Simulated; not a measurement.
# An interface of HfN on TiC, part 2 of 3

This session takes TiC and sets out to strain HfN to the base's plane, then build the interface, and read its line-up and energy.

DFT r2SCAN, scalar-relativistic, plane waves, PAW. The steps go on from the part before.

**6. A run with other settings**

Input file input.yaml:

```yaml
crystal:
  lattice:
    - [3.060358149, 0.0, 0.0]
    - [-1.5301790745, 2.6503479017, 0.0]
    - [1.5301790745, 0.8834493006, 2.7151488169]
  atoms:
    - { symbol: Hf, position: [0.0, 0.0, 0.0] }
    - { symbol: "N", position: [0.0, 0.5, 0.5] }
basis:
  ecutwfc: 500
kpoints:
  mp_grid: { grid: [12, 12, 12] }
hamiltonian:
  xc: r2scan
scf:
  occupations: { method: methfessel_paxton, width: 1.0 }
  max_iter: 100
output:
  forces: true
  eigenvalues: true
  stress: true
```

Command:

```console
$ dft run input.yaml --threads 2 --pin off --max-ram 5120MiB --backend cpu --events-out ev --progress --plain --runs-dir out
```

The program printed (excerpt; [...] marks lines left out):

```text
Warning: RAYON_NUM_THREADS=2 ignored (pool sized by the plan → 2); use --threads N
band count auto-derived: 21 (N_el = 31.0; filled up to band 16; 20 by the electrons, moments and atoms)
[...]
Pseudopotentials: kind: paw
Pseudopotential: Hf, paw, valence charge 26, recommended cutoff 500 eV (meta_gga), Hf.paw
Pseudopotential: N, paw, valence charge 5, recommended cutoff 500 eV (meta_gga), N.paw
Functional definition: r2SCAN
[...]
Entropy (-TS):   -0.000281 eV (-0.140 meV/atom)
Fermi energy:    25.109084 eV
[...]
--- Forces (eV/Å), atoms counted from 1 ---
  atom   1  Hf     0.00000000    -0.00000000     0.00000000
  atom   2  N      0.00000000    -0.00000000     0.00000000
[...]
--- Stress (GPa, compression-positive) ---
       24.237990      -0.000000       0.000000
       -0.000000      24.237990      -0.000000
        0.000000      -0.000000      -0.152384
  P = ⅓ Tr σ = 16.1079 GPa (161.079 kbar)
--- Band table (eV; the first three rows and the last of 189) ---
[... band rows left out ...]
[...]
```

Wall time 8.1 s (2 threads of Arm Neoverse V1, shared host); peak memory 0.45 GiB.

**7. Can this result be trusted?**

The program finished normally. Convergence says nothing about whether the input makes sense.

The suspect setting: scf.occupations.method is methfessel_paxton; scf.occupations.width is 1.0. Occupations are smeared over electronvolts, wider than many features of the bands.

To undo it: set scf.occupations.method to gaussian and scf.occupations.width to 0.1.

| run | ending | energy change | pressure (GPa) | gap (eV) | force (eV/Å) | cycles | time |
| --- | --- | --- | --- | --- | --- | --- | --- |
| step 5 | converged | 0 | 16.1 | 0.00 | 0.00 | - | 28 s |
| altered | converged | +0.8 meV/atom (σ→0) | 16.1 | 0.00 | 0.00 | 8 | 8.1 s |

Changing the smearing moves the energy by +0.8 meV/atom (σ→0 values).

The pressure that remains comes from the held plane.

**8. Single point of the strained film**

Input file input.yaml:

```yaml
crystal:
  lattice:
    - [3.060358149, 0.0, 0.0]
    - [-1.5301790745, 2.6503479017, 0.0]
    - [1.5301790745, 0.8834493006, 2.7151488169]
  atoms:
    - { symbol: Hf, position: [0.0, 0.0, 0.0] }
    - { symbol: "N", position: [0.0, 0.5, 0.5] }
basis:
  ecutwfc: 500
kpoints:
  mp_grid: { grid: [12, 12, 12] }
hamiltonian:
  xc: r2scan
scf:
  occupations: { method: gaussian, width: 0.1 }
output:
  forces: true
  stress: true
  eigenvalues: true
```

Command:

```console
$ dft run input.yaml --threads 2 --pin off --max-ram 5120MiB --backend cpu --events-out ev --progress --plain --runs-dir out
```

The program printed (excerpt; [...] marks lines left out):

```text
[...]
SCF converged after 8 iterations
Free energy (F): -16121.493503 eV
[...]
E sigma→0 (E₀):  -16121.492232 eV
Entropy (-TS):   -0.002541 eV (-1.271 meV/atom)
Fermi energy:    25.099469 eV
[...]
--- Forces (eV/Å), atoms counted from 1 ---
  atom   1  Hf     0.00000000     0.00000000     0.00000000
  atom   2  N      0.00000000    -0.00000000     0.00000000
[...]
--- Stress (GPa, compression-positive) ---
       24.220498      -0.000000       0.000000
       -0.000000      24.220498      -0.000000
        0.000000      -0.000000      -0.017915
  P = ⅓ Tr σ = 16.1410 GPa (161.410 kbar)
--- Band table (eV; the first three rows and the last of 189) ---
  k-point 0: bands = ["-39.4572", "-7.2481", "-7.1182", "-7.1182", "6.2045", "12.1209", "12.1559", "12.1559", "12.1950", "12.3090", "12.3123", "12.3123", "21.5339", "22.0131", "22.0131", "23.7252", "25.1454", "25.1454", "27.4346", "27.4346"]
[...]
```

It took 6.1 s on 2 threads of Arm Neoverse V1, shared host; peak memory 0.44 GiB.

**9. Building the stack**

8 atoms of HfN (111) lie on 8 atoms of TiC (111), repeated as a superlattice. The planes that meet are Ti and N at one interface, C and Hf at the other. The film continues the base's lattice.

The stack as built. Layers, bottom to top:

| plane | atoms per cell | height over the lowest (Å) |
| --- | --- | --- |
| 1 | C | 0.00 |
| 2 | Ti | 1.25 |
| 3 | C | 2.50 |
| 4 | Ti | 3.75 |
| 5 | C | 5.00 |
| 6 | Ti | 6.25 |
| 7 | C | 7.50 |
| 8 | Ti | 8.75 |
| 9 | N | 10.05 |
| 10 | Hf | 11.41 |
| 11 | N | 12.76 |
| 12 | Hf | 14.12 |
| 13 | N | 15.48 |
| 14 | Hf | 16.84 |
| 15 | N | 18.19 |
| 16 | Hf | 19.55 |

(Continued in part 3 of 3.)
